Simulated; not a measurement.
# Sb2Pt3: a trial structure relaxed, part 2 of 4

Aim: relax Sb2Pt3 from this start, structure listed in a database for this formula (Ibam, No. 72), and see where it ends.

DFT PBE, scalar-relativistic, plane waves, PAW. Earlier steps stand in the parts before.

## 3. Rough relaxation on the coarse mesh

File input.yaml:

```yaml
crystal:
  lattice:
    - [-3.2704379421, 5.511664878, 2.6746696689]
    - [3.2704379421, -5.511664878, 2.6746696689]
    - [3.2704379421, 5.511664878, -2.6746696689]
  atoms:
    - { symbol: Sb, position: [0.3456478, 0.26094085, 0.60658865] }
    - { symbol: Sb, position: [0.6543522, 0.73905915, 0.39341135] }
    - { symbol: Sb, position: [0.1543522, 0.76094085, 0.91529304] }
    - { symbol: Sb, position: [0.8456478, 0.23905915, 0.08470696] }
    - { symbol: Pt, position: [0.88946, 0.62800932, 0.51746932] }
    - { symbol: Pt, position: [0.11054, 0.37199068, 0.48253068] }
    - { symbol: Pt, position: [0.38946, 0.87199068, 0.26145068] }
    - { symbol: Pt, position: [0.61054, 0.12800932, 0.73854932] }
    - { symbol: Pt, position: [0.75, 0.75, 0.0] }
    - { symbol: Pt, position: [0.25, 0.25, 0.0] }
basis:
  ecutwfc: 420
kpoints:
  mp_grid: { grid: [4, 4, 4] }
hamiltonian:
  xc: pbe
scf:
  occupations: { method: gaussian, width: 0.1 }
  lower_state_search: "off"
output:
  forces: true
  stress: true
  eigenvalues: true
relax:
  adjacent_minimum: "off"
  f_tol: 0.04
  max_steps: 70
  cell: { stress_tol: 0.4 }
```

The run is started by

```console
$ dft run input.yaml --threads 4 --pin off --max-ram 8192MiB --backend cpu --events-out ev --progress --plain --runs-dir out
```

The log of the run:

```text
Warning: RAYON_NUM_THREADS=4 ignored (pool sized by the plan → 4); use --threads N
Engine: dft, aarch64-unknown-linux-gnu
Pseudopotentials: kind: paw
Pseudopotential: Sb, paw, valence charge 15, recommended cutoff 420 eV (normal), Sb.paw
Pseudopotential: Pt, paw, valence charge 18, recommended cutoff 420 eV (normal), Pt.paw
Functional definition: PBE
  parameter kappa = 0.804
  parameter beta = 0.06672455060314922
  exchange = pbe_x(kappa = kappa, mu = beta*pi^2/3)
  correlation = pbe_c(beta = beta)
Crystal: 10 atoms, lattice volume = 192.850 Å³
Basis set: ecut = 420 eV, 3765 PW (Γ), exchange–correlation on 96×96×96 points (8 copies of the dense FFT grid, shifted against one another)
Bands: 101, of which v1, the nominal top of the filled ones, is band 84 counted from 1 (83 counted from 0)
Symmetry: 8 space group operations
Space group: Ibam (ITA 72), of the structure as read, at distance tolerance 5.8e-5 Å
k-points: 18 of 64
Non-local potential: Sb, projectors of the file, l = 0: 2, l = 1: 2, l = 2: 2, l = 3: 2
Non-local potential: Pt, projectors of the file, l = 0: 3, l = 1: 2, l = 2: 2, l = 3: 1
PAW form: soft (Blöchl's): semilocal exchange-correlation on the pseudo side does not see the compensation charge
PAW one-centre angular grid: Sb, 590 points (default); XC on 64 Gauss nodes
PAW one-centre angular grid: Pt, 590 points (default); XC on 64 Gauss nodes
Initial density: superposition of atomic densities (neutral atoms: chi_scale 0, normalization atom), corrected by the library's trained network
Initial wavefunctions: pseudopotential atomic-orbital guess
Functional: x = pbe(κ = 0.804, μ = 0.2195149727645171), c = pbe(β = 0.06672455060314922)
SCF iter   1: F=—  HF=-101079.422166 eV  |F-HF|=—  |Δ(HF+E_count)|=         —  Δρ=4.95e-3  dr2=5.84e-2  ethr=1.77e-3  ⟨swp⟩=5.6  Hψ=6613  notcnv=0  defer=22
preconditioner: auto → Kerker (q_TF=auto, 2.666 Å⁻¹)  [metal: Δε(μ)=0.039 eV  Ē_g=8.435 eV  σ=0.100 eV  W_gap=0.21  n_scr=60 (ndim 8)  ℏωp=23.9 eV  f_vac=0.000  D(μ)=5.44/eV (n_scr^D=36)]
SCF iter   2: F=—  HF=-101079.418456 eV  |F-HF|=—  |Δ(HF+E_count)|=   3.71e-3  Δρ=2.78e-3  dr2=2.30e-2  ethr=3.48e-5  ⟨swp⟩=2.0  Hψ=2152  notcnv=0  defer=35
SCF iter   3: F=—  HF=-101079.415541 eV  |F-HF|=—  |Δ(HF+E_count)|=   2.91e-3  Δρ=5.36e-4  dr2=1.19e-3  ethr=1.37e-5  ⟨swp⟩=2.0  Hψ=2232  notcnv=0  defer=35
SCF iter   4: F=—  HF=-101079.415309 eV  |F-HF|=—  |Δ(HF+E_count)|=   2.32e-4  Δρ=1.82e-4  dr2=1.62e-4  ethr=7.09e-7  ⟨swp⟩=2.0  Hψ=2351  notcnv=0  defer=35
SCF iter   5: F=—  HF=-101079.415283 eV  |F-HF|=—  |Δ(HF+E_count)|=   2.58e-5  Δρ=7.04e-5  dr2=2.02e-5  ethr=9.65e-8  ⟨swp⟩=2.4  Hψ=2475  notcnv=0  defer=35
SCF iter   6: F=—  HF=-101079.415167 eV  |F-HF|=—  |Δ(HF+E_count)|=   1.16e-4  Δρ=2.48e-5  dr2=2.39e-6  ethr=1.20e-8  ⟨swp⟩=2.0  Hψ=2308  notcnv=0  defer=35
SCF iter   7: F=—  HF=-101079.415167 eV  |F-HF|=—  |Δ(HF+E_count)|=   2.30e-7  Δρ=7.19e-6  dr2=1.39e-7  ethr=1.42e-9  ⟨swp⟩=2.0  Hψ=2295  notcnv=0  defer=35
SCF iter   8: F=-101079.415167 eV  HF=-101079.415167 eV  |F-HF|=4.80e-10  |Δ(HF+E_count)|=   8.67e-9  Δρ=2.13e-6  dr2=1.00e-8  ethr=5.95e-11  ⟨swp⟩=9.2  Hψ=7808  notcnv=0
SCF 1 converged in 8 iterations: F = -101079.415167 eV  dr2 = 1.00e-8
relax step   1: F+E_penalty+E_count = -101079.41516692 eV  Δ(F+E_penalty+E_count) = +0.000e0 eV  max|allowed force component| = 1.705e-1 eV/Å  Δτ_max = 0.0000 Å  P = +4.085 GPa  Ω = 192.850 Å³  (8 SCF iters, dr2 threshold 1.00e-7 eV, accepted)
Crystal: 10 atoms, lattice volume = 209.006 Å³
Basis set: ecut = 420 eV, 4077 PW (Γ), exchange–correlation on 96×96×96 points (8 copies of the dense FFT grid, shifted against one another)
Initial density: handed on by an earlier stage of this run
Initial wavefunctions: those handed on with the density
iter 1 solved again at ethr=1.40e-4 eV; its pass at ethr=3.10e-3 eV (dr2=2.36e-1 eV) is discarded
SCF iter   1: F=—  HF=-101079.268466 eV  |F-HF|=—  |Δ(HF+E_count)|=         —  Δρ=8.04e-3  dr2=2.41e-1  ethr=1.40e-4  ⟨swp⟩=2.3  Hψ=7596  notcnv=0
preconditioner: auto → Kerker (q_TF=auto, 2.631 Å⁻¹)  [metal: Δε(μ)=0.058 eV  Ē_g=7.847 eV  σ=0.100 eV  W_gap=0.31  n_scr=60 (ndim 8)  ℏωp=23.0 eV  f_vac=0.005  D(μ)=5.29/eV (n_scr^D=32)]
SCF iter   2: F=—  HF=-101079.238852 eV  |F-HF|=—  |Δ(HF+E_count)|=   2.96e-2  Δρ=4.43e-3  dr2=7.91e-2  ethr=1.40e-4  ⟨swp⟩=1.0  Hψ=1818  notcnv=0
SCF iter   3: F=—  HF=-101079.226227 eV  |F-HF|=—  |Δ(HF+E_count)|=   1.26e-2  Δρ=7.25e-4  dr2=1.66e-3  ethr=4.71e-5  ⟨swp⟩=2.0  Hψ=2283  notcnv=0
SCF iter   4: F=—  HF=-101079.226019 eV  |F-HF|=—  |Δ(HF+E_count)|=   2.08e-4  Δρ=1.93e-4  dr2=1.73e-4  ethr=9.87e-7  ⟨swp⟩=2.0  Hψ=2517  notcnv=0
SCF iter   5: F=—  HF=-101079.225871 eV  |F-HF|=—  |Δ(HF+E_count)|=   1.47e-4  Δρ=6.47e-5  dr2=1.34e-5  ethr=1.03e-7  ⟨swp⟩=2.0  Hψ=2278  notcnv=0
SCF iter   6: F=—  HF=-101079.225869 eV  |F-HF|=—  |Δ(HF+E_count)|=   2.81e-6  Δρ=1.91e-5  dr2=1.24e-6  ethr=7.99e-9  ⟨swp⟩=2.0  Hψ=2538  notcnv=0
SCF iter   7: F=-101079.225869 eV  HF=-101079.225869 eV  |F-HF|=8.65e-8  |Δ(HF+E_count)|=   3.28e-8  Δρ=6.70e-6  dr2=1.78e-7  ethr=5.95e-10  ⟨swp⟩=6.8  Hψ=7203  notcnv=0
SCF 2 converged in 7 iterations: F = -101079.225869 eV  dr2 = 1.78e-7
relax step   2: F+E_penalty+E_count = -101079.22586853 eV  Δ(F+E_penalty+E_count) = +1.893e-1 eV  max|allowed force component| = 2.348e-1 eV/Å  Δτ_max = 0.0153 Å  P = -6.658 GPa  Ω = 209.006 Å³  energy of the carried Pulay correction = -7.002e-3 eV  (7 SCF iters, dr2 threshold 1.00e-6 eV, rejected (line search))
Crystal: 10 atoms, lattice volume = 198.403 Å³
Basis set: ecut = 420 eV, 3873 PW (Γ), exchange–correlation on 96×96×96 points (8 copies of the dense FFT grid, shifted against one another)
iter 1 solved again at ethr=4.87e-5 eV; its pass at ethr=3.10e-3 eV (dr2=8.18e-2 eV) is discarded
SCF iter   1: F=—  HF=-101079.494144 eV  |F-HF|=—  |Δ(HF+E_count)|=         —  Δρ=5.21e-3  dr2=8.39e-2  ethr=4.87e-5  ⟨swp⟩=1.6  Hψ=7461  notcnv=0
preconditioner: auto → Kerker (q_TF=auto, 2.654 Å⁻¹)  [metal: Δε(μ)=0.044 eV  Ē_g=8.163 eV  σ=0.100 eV  W_gap=0.24  n_scr=60 (ndim 8)  ℏωp=23.6 eV  f_vac=0.000  D(μ)=6.03/eV (n_scr^D=48)]
SCF iter   2: F=—  HF=-101079.483246 eV  |F-HF|=—  |Δ(HF+E_count)|=   1.09e-2  Δρ=2.85e-3  dr2=2.70e-2  ethr=4.87e-5  ⟨swp⟩=1.0  Hψ=1818  notcnv=0
SCF iter   3: F=—  HF=-101079.478764 eV  |F-HF|=—  |Δ(HF+E_count)|=   4.48e-3  Δρ=4.41e-4  dr2=4.89e-4  ethr=1.61e-5  ⟨swp⟩=2.0  Hψ=2296  notcnv=0
SCF iter   4: F=—  HF=-101079.478703 eV  |F-HF|=—  |Δ(HF+E_count)|=   6.07e-5  Δρ=1.12e-4  dr2=5.07e-5  ethr=2.91e-7  ⟨swp⟩=2.0  Hψ=2520  notcnv=0
SCF iter   5: F=—  HF=-101079.478701 eV  |F-HF|=—  |Δ(HF+E_count)|=   2.56e-6  Δρ=3.64e-5  dr2=3.43e-6  ethr=3.02e-8  ⟨swp⟩=2.0  Hψ=2313  notcnv=0
SCF iter   6: F=—  HF=-101079.478588 eV  |F-HF|=—  |Δ(HF+E_count)|=   1.13e-4  Δρ=9.40e-6  dr2=2.07e-7  ethr=2.04e-9  ⟨swp⟩=2.5  Hψ=2885  notcnv=0
SCF iter   7: F=—  HF=-101079.478588 eV  |F-HF|=—  |Δ(HF+E_count)|=   2.85e-9  Δρ=2.98e-6  dr2=2.37e-8  ethr=1.23e-10  ⟨swp⟩=2.0  Hψ=2899  notcnv=0
SCF iter   8: F=-101079.478588 eV  HF=-101079.478588 eV  |F-HF|=1.09e-9  |Δ(HF+E_count)|=   3.41e-9  Δρ=6.81e-7  dr2=1.88e-9  ethr=3.81e-12  ⟨swp⟩=4.6  Hψ=5925  notcnv=0
SCF 3 converged in 8 iterations: F = -101079.478588 eV  dr2 = 1.88e-9
relax step   3: F+E_penalty+E_count = -101079.47858800 eV  Δ(F+E_penalty+E_count) = -6.342e-2 eV  max|allowed force component| = 4.110e-2 eV/Å  Δτ_max = 0.0102 Å  P = -0.413 GPa  Ω = 198.403 Å³  energy of the carried Pulay correction = -2.472e-3 eV  (8 SCF iters, accepted)
[... 14 lines left out ...]
relax step   4: F+E_penalty+E_count = -101079.48054050 eV  Δ(F+E_penalty+E_count) = -1.952e-3 eV  max|allowed force component| = 1.514e-2 eV/Å  Δτ_max = 0.0095 Å  P = -0.000 GPa  Ω = 197.778 Å³  energy of the carried Pulay correction = -2.197e-3 eV  (6 SCF iters, dr2 threshold 7.01e-7 eV, accepted)
Initial wavefunctions: pseudopotential atomic-orbital guess (no wavefunctions were taken with the density)
iter 1 solved again at ethr=4.54e-8 eV; its pass at ethr=3.10e-3 eV (dr2=7.63e-5 eV) is discarded
SCF iter   1: F=—  HF=-101079.482586 eV  |F-HF|=—  |Δ(HF+E_count)|=         —  Δρ=8.38e-5  dr2=1.09e-6  ethr=4.54e-8  ⟨swp⟩=3.8  Hψ=11205  notcnv=0
preconditioner: auto → Kerker (q_TF=auto, 2.655 Å⁻¹)  [metal: Δε(μ)=0.009 eV  Ē_g=8.211 eV  σ=0.100 eV  W_gap=0.05  n_scr=60 (ndim 8)  ℏωp=23.6 eV  f_vac=0.001  D(μ)=6.19/eV (n_scr^D=48)]
SCF iter   2: F=—  HF=-101079.482508 eV  |F-HF|=—  |Δ(HF+E_count)|=   7.78e-5  Δρ=4.30e-5  dr2=2.75e-7  ethr=6.50e-10  ⟨swp⟩=2.3  Hψ=3232  notcnv=0
iter 3 did not close the SCF: its close was put off for the readings that it lacked (scf_convergence_deferred on its scf_iter line)
SCF iter   3: F=-101079.482520 eV  HF=-101079.482520 eV  |F-HF|=1.32e-8  |Δ(HF+E_count)|=   1.25e-5  Δρ=1.97e-6  dr2=2.81e-9  ethr=1.64e-10  ⟨swp⟩=2.6  Hψ=3318  notcnv=0
iter 4 did not close the SCF: its close was put off for the readings that it lacked (scf_convergence_deferred on its scf_iter line)
SCF iter   4: F=-101079.482520 eV  HF=-101079.482520 eV  |F-HF|=7.28e-11  |Δ(HF+E_count)|=   1.44e-8  Δρ=3.20e-7  dr2=3.52e-10  ethr=1.67e-12  ⟨swp⟩=2.1  Hψ=2296  notcnv=0
iter 5 did not close the SCF: its close was put off for the readings that it lacked (scf_convergence_deferred on its scf_iter line)
SCF iter   5: F=-101079.482520 eV  HF=-101079.482520 eV  |F-HF|=7.28e-11  |Δ(HF+E_count)|=  7.28e-11  Δρ=1.10e-7  dr2=7.08e-11  ethr=1.00e-12  ⟨swp⟩=1.0  Hψ=1818  notcnv=0
iter 6 did not close the SCF: its close was put off for the readings that it lacked (scf_convergence_deferred on its scf_iter line)
SCF iter   6: F=-101079.482520 eV  HF=-101079.482520 eV  |F-HF|=1.46e-11  |Δ(HF+E_count)|=  2.91e-11  Δρ=3.89e-8  dr2=4.94e-12  ethr=1.00e-12  ⟨swp⟩=1.0  Hψ=1818  notcnv=0
SCF iter   7: F=-101079.482520 eV  HF=-101079.482520 eV  |F-HF|=1.46e-11  |Δ(HF+E_count)|=    0.00e0  Δρ=1.09e-8  dr2=4.01e-13  ethr=1.00e-12  ⟨swp⟩=1.0  Hψ=3708  notcnv=0
SCF 5 converged in 7 iterations: F = -101079.482520 eV  dr2 = 4.01e-13
relax step   5: F+E_penalty+E_count = -101079.48252024 eV  Δ(F+E_penalty+E_count) = -1.980e-3 eV  max|allowed force component| = 1.511e-2 eV/Å  Δτ_max = 0.0000 Å  P = -0.009 GPa  Ω = 197.778 Å³  stress off target by 4.46e-2 GPa  SCF on the basis re-selected at this cell (its energy is not comparable with the rows above)  (7 SCF iters)
basis re-selected at this cell: Δ(F+E_penalty+E_count) = -1.980e-3 eV, ΔP = -0.009 GPa vs the last step (what re-selecting the basis moved, of the pressure what is left beyond the Pulay correction that the steps carried, after the strain that the cell walked since its last selection, with what the two solves' SCF thresholds leave and, on support functions, any second-order correction that the steps lacked; it is no measure of the basis error at this ecutwfc). This SCF's stress stands 4.46e-2 GPa from its target on what of the cell is left free (relax.cell.stress_tol is 4.00e-1 GPa) and its largest allowed force component is 1.51e-2 eV/Å (relax.f_tol is 4.00e-2 eV/Å): within both
SCF converged after 7 iterations
Free energy (F): -101079.482520 eV
Harris-Foulkes:  -101079.482520 eV  (|F-HF|=1.46e-11)
Internal energy: -101079.451589 eV  (E = F + TS)
E sigma→0 (E₀):  -101079.467055 eV
Entropy (-TS):   -0.030931 eV (-3.093 meV/atom)
Fermi energy:    16.845542 eV
--- Per-component energies (eV) ---
  E_band       = -1733.395176
  E_kinetic    = 4663.407099
  E_local      = -16952.967805  (includes V_loc(G=0)·N_el)
  E_nonlocal   = 2657.707991
  E_hartree    = 6915.315158
  E_xc         = -2126.750580
  E_vxc        = -2205.382178  (∫ρ·V_xc dr)
  E_paw        = -75036.357131  (= ΣΔE_a)
  E_vpaw       = -3726.791716  (= ΣTr[D̂ρ^β])
  E_aug_tail   = 0.001163  (compensation charges beyond the density's cutoff)
  E_ewald      = -21199.807485
  E_smearing   = -0.030931  (= −TS)
  E_closure    = 0.000000  (closes the sum)
  Σ components = -101079.482520   (vs F -101079.482520, Δ=0.00e0)
--- Forces (eV/Å), atoms counted from 1 ---
  atom   1  Sb    -0.01510886     0.00027939     0.00000000
  atom   2  Sb     0.01510886    -0.00027939     0.00000000
  atom   3  Sb    -0.01510886    -0.00027939    -0.00000000
  atom   4  Sb     0.01510886     0.00027939     0.00000000
  atom   5  Pt    -0.00436557    -0.00794268     0.00000000
  atom   6  Pt     0.00436557     0.00794268     0.00000000
  atom   7  Pt     0.00436557    -0.00794268     0.00000000
  atom   8  Pt    -0.00436557     0.00794268     0.00000000
  atom   9  Pt     0.00000000     0.00000000     0.00000000
  atom  10  Pt     0.00000000     0.00000000     0.00000000
  max |Σ_I F_I| component: 2.26e-17 eV/Å
--- Stress (GPa, compression-positive) ---
       -0.044617       0.000000       0.000000
        0.000000       0.009683       0.000000
        0.000000       0.000000       0.006661
  P = ⅓ Tr σ = -0.0094 GPa (-0.094 kbar)
--- Band table (eV; the first three rows and the last of 18) ---
  k-point 0: bands = ["-81.5849", "-81.5682", "-81.3112", "-81.3099", "-81.3091", "-81.3080", "-36.0519", "-35.8320", "-35.8306", "-35.7974", "-35.7918", "-35.7125", "-35.6216", "-35.6099", "-35.6001", "-35.5851", "-35.5699", "-35.5598", "-35.5535", "-35.5449", "-35.5313", "-35.5293", "-35.5158", "-35.5147", "-12.4591", "-12.4587", "-12.4534", "-12.4532", "-12.4521", "-12.4499", "-12.4465", "-12.4367", "-12.4279", "-12.4250", "-12.4177", "-12.4149", "-12.4142", "-12.4100", "-12.4096", "-12.4066", "-12.4059", "-12.4032", "-12.4019", "-12.4009", "4.6002", "6.5845", "7.1536", "7.1851", "10.0797", "10.9046", "11.3068", "11.3751", "11.7827", "11.7988", "11.9604", "12.2172", "12.2742", "12.2951", "12.3790", "12.4315", "12.5737", "12.8033", "12.8943", "13.3809", "13.4433", "13.5706", "13.7476", "13.8823", "13.9730", "14.0487", "14.2350", "14.3945", "14.5139", "14.5721", "14.6351", "14.8074", "14.9657", "15.0571", "15.2201", "15.3885", "15.5444", "15.7610", "15.8296", "16.0965", "17.1137", "17.3541", "17.5893", "17.7814", "18.8346", "20.3123", "20.6436", "21.0680", "21.1087", "22.0656", "22.8949", "23.4204", "23.6871", "23.9641", "23.9979", "24.2702", "24.4084"]
  k-point 1: bands = ["-81.5849", "-81.5682", "-81.3113", "-81.3099", "-81.3091", "-81.3080", "-36.0519", "-35.8320", "-35.8306", "-35.7974", "-35.7920", "-35.7126", "-35.6197", "-35.6094", "-35.6004", "-35.5885", "-35.5687", "-35.5599", "-35.5516", "-35.5449", "-35.5312", "-35.5303", "-35.5158", "-35.5151", "-12.4605", "-12.4589", "-12.4532", "-12.4527", "-12.4522", "-12.4503", "-12.4445", "-12.4374", "-12.4276", "-12.4256", "-12.4170", "-12.4149", "-12.4135", "-12.4105", "-12.4099", "-12.4073", "-12.4052", "-12.4039", "-12.4010", "-12.4008", "4.8737", "6.3189", "7.0211", "7.1006", "10.0039", "10.9654", "11.1276", "11.3447", "11.3463", "11.5970", "12.0365", "12.1304", "12.3195", "12.3801", "12.5009", "12.5532", "12.8761", "12.8995", "12.9067", "13.3686", "13.5610", "13.6735", "13.6885", "13.8814", "13.9124", "13.9651", "14.3192", "14.5431", "14.5620", "14.7053", "14.7624", "14.9387", "14.9765", "15.0641", "15.1278", "15.3105", "15.7236", "15.9189", "16.2228", "16.4919", "16.7993", "17.2009", "18.0316", "18.2774", "19.2053", "19.6391", "19.9937", "20.4313", "20.9132", "21.6222", "22.4353", "22.8249", "23.3234", "23.3930", "24.1091", "24.2928", "24.5002"]
  k-point 2: bands = ["-81.5849", "-81.5682", "-81.3113", "-81.3099", "-81.3091", "-81.3080", "-36.0519", "-35.8320", "-35.8307", "-35.7973", "-35.7922", "-35.7126", "-35.6175", "-35.6089", "-35.6007", "-35.5921", "-35.5674", "-35.5599", "-35.5498", "-35.5450", "-35.5315", "-35.5312", "-35.5159", "-35.5155", "-12.4618", "-12.4590", "-12.4530", "-12.4524", "-12.4517", "-12.4512", "-12.4417", "-12.4390", "-12.4271", "-12.4264", "-12.4162", "-12.4150", "-12.4124", "-12.4110", "-12.4094", "-12.4086", "-12.4059", "-12.4033", "-12.4007", "-12.4004", "5.5418", "5.6310", "6.8807", "7.0340", "10.0535", "10.8420", "11.0163", "11.0439", "11.1220", "11.9274", "12.0955", "12.1090", "12.3406", "12.4067", "12.5305", "12.6697", "12.8035", "12.9479", "13.0862", "13.2394", "13.3984", "13.7699", "13.7844", "13.8447", "14.1633", "14.2173", "14.2884", "14.3546", "14.5497", "14.6622", "14.7090", "14.7422", "15.2575", "15.2784", "15.2919", "15.6395", "15.7309", "15.9909", "16.4068", "16.4736", "17.5285", "17.7361", "17.8917", "18.0776", "18.9032", "19.3230", "19.5044", "20.1677", "21.4758", "21.6372", "22.0301", "22.3273", "22.5982", "23.0907", "23.3287", "23.9015", "24.2353"]
  k-point 17: bands = ["-81.5849", "-81.5682", "-81.3112", "-81.3099", "-81.3091", "-81.3080", "-36.0518", "-35.8320", "-35.8306", "-35.7974", "-35.7918", "-35.7125", "-35.6216", "-35.6096", "-35.6001", "-35.5851", "-35.5700", "-35.5597", "-35.5534", "-35.5447", "-35.5314", "-35.5292", "-35.5162", "-35.5148", "-12.4644", "-12.4592", "-12.4546", "-12.4526", "-12.4522", "-12.4490", "-12.4428", "-12.4352", "-12.4297", "-12.4248", "-12.4160", "-12.4158", "-12.4140", "-12.4104", "-12.4097", "-12.4059", "-12.4054", "-12.4052", "-12.4026", "-12.3973", "5.5442", "5.9128", "6.3423", "7.1263", "10.0373", "10.7321", "11.1850", "11.1914", "11.4132", "11.6463", "11.9301", "12.0018", "12.0657", "12.3929", "12.5472", "12.9232", "13.0357", "13.1195", "13.1541", "13.2199", "13.2812", "14.0195", "14.1609", "14.1640", "14.1731", "14.1905", "14.2226", "14.3918", "14.5035", "14.5813", "14.5815", "15.0423", "15.1339", "15.1935", "15.3861", "15.4759", "15.7350", "16.1541", "16.4968", "16.8445", "16.9076", "17.9536", "18.0571", "18.3441", "18.6533", "18.9875", "19.0235", "19.8142", "19.8147", "20.7861", "21.5189", "21.6425", "21.8527", "23.0322", "23.5195", "23.5960", "24.1033"]
--- Relaxed structure (4 steps of the walk, 3 accepted, 1 SCFs on fresh bases) ---
  F+E_penalty+E_count = -101079.48252024 eV   max|allowed force component| = 1.511e-2 eV/Å   (the final SCF, on the basis selected at the relaxed cell)
  cell:  # Å, volume = 197.7782 Å³
    - [-3.299557288971536, 5.5528237484866985, 2.698664046602556]
    - [3.299557288971536, -5.5528237484866985, 2.698664046602556]
    - [3.299557288971536, 5.5528237484866985, -2.698664046602556]
  atoms:
    - { symbol: Sb, position: [0.3453644891757275, 0.2599768900730703, 0.6053413792487978] }
    - { symbol: Sb, position: [0.6546355108242725, 0.7400231099269297, 0.3946586207512023] }
    - { symbol: Sb, position: [0.15463551082427257, 0.7599768900730703, 0.9146124008973427] }
    - { symbol: Sb, position: [0.8453644891757275, 0.2400231099269296, 0.0853875991026572] }
    - { symbol: Pt, position: [0.8907913580796377, 0.6295484513576883, 0.5203398094373262] }
    - { symbol: Pt, position: [0.10920864192036218, 0.3704515486423115, 0.47966019056267367] }
    - { symbol: Pt, position: [0.3907913580796377, 0.8704515486423114, 0.2612429067219493] }
    - { symbol: Pt, position: [0.6092086419203622, 0.12954845135768844, 0.7387570932780506] }
    - { symbol: Pt, position: [0.75, 0.75, -6.231398919346663e-19] }
    - { symbol: Pt, position: [0.24999999999999997, 0.24999999999999997, -2.2097393324692883e-19] }
```

Wall time 31 s (4 threads of Arm Neoverse V1, shared host); peak memory 0.89 GiB.

Relaxation path:

| step | energy from step 1 (eV/cell) | largest force component (eV/Å) | pressure (GPa) | volume (Å³) |
| --- | --- | --- | --- | --- |
| 1 | 0.0000 | 0.1705 | 4.09 | 192.85 |
| 2 | 0.1893 | 0.2348 | -6.66 | 209.01 |
| 3 | -0.0634 | 0.0411 | -0.41 | 198.40 |
| 4 | -0.0654 | 0.0151 | 0.00 | 197.78 |
| 5 | -0.0674 | 0.0151 | -0.01 | 197.78 |

Step 1 is the start. Step 5 repeats the geometry before it on a plane-wave basis chosen anew for that cell, so its energy need not be comparable with the rows above. Step 2 was tried and not accepted.

Lengths and angles in the start's conventional setting:

|  | before | after | change |
| --- | --- | --- | --- |
| a (Å) | 6.541 | 6.599 | +0.9 % |
| b (Å) | 11.023 | 11.106 | +0.7 % |
| c (Å) | 5.349 | 5.397 | +0.9 % |
| volume (Å³/atom) | 19.28 | 19.78 | +2.6 % |
| shortest distance (Å) | 2.590 | 2.620 | +1.2 % |
| space group (0.01 Å) | Ibam | Ibam | same |

The run keeps the 8 symmetry operations of the start, so it could not have lowered the symmetry.

(Part 2 of 4 ends here.)
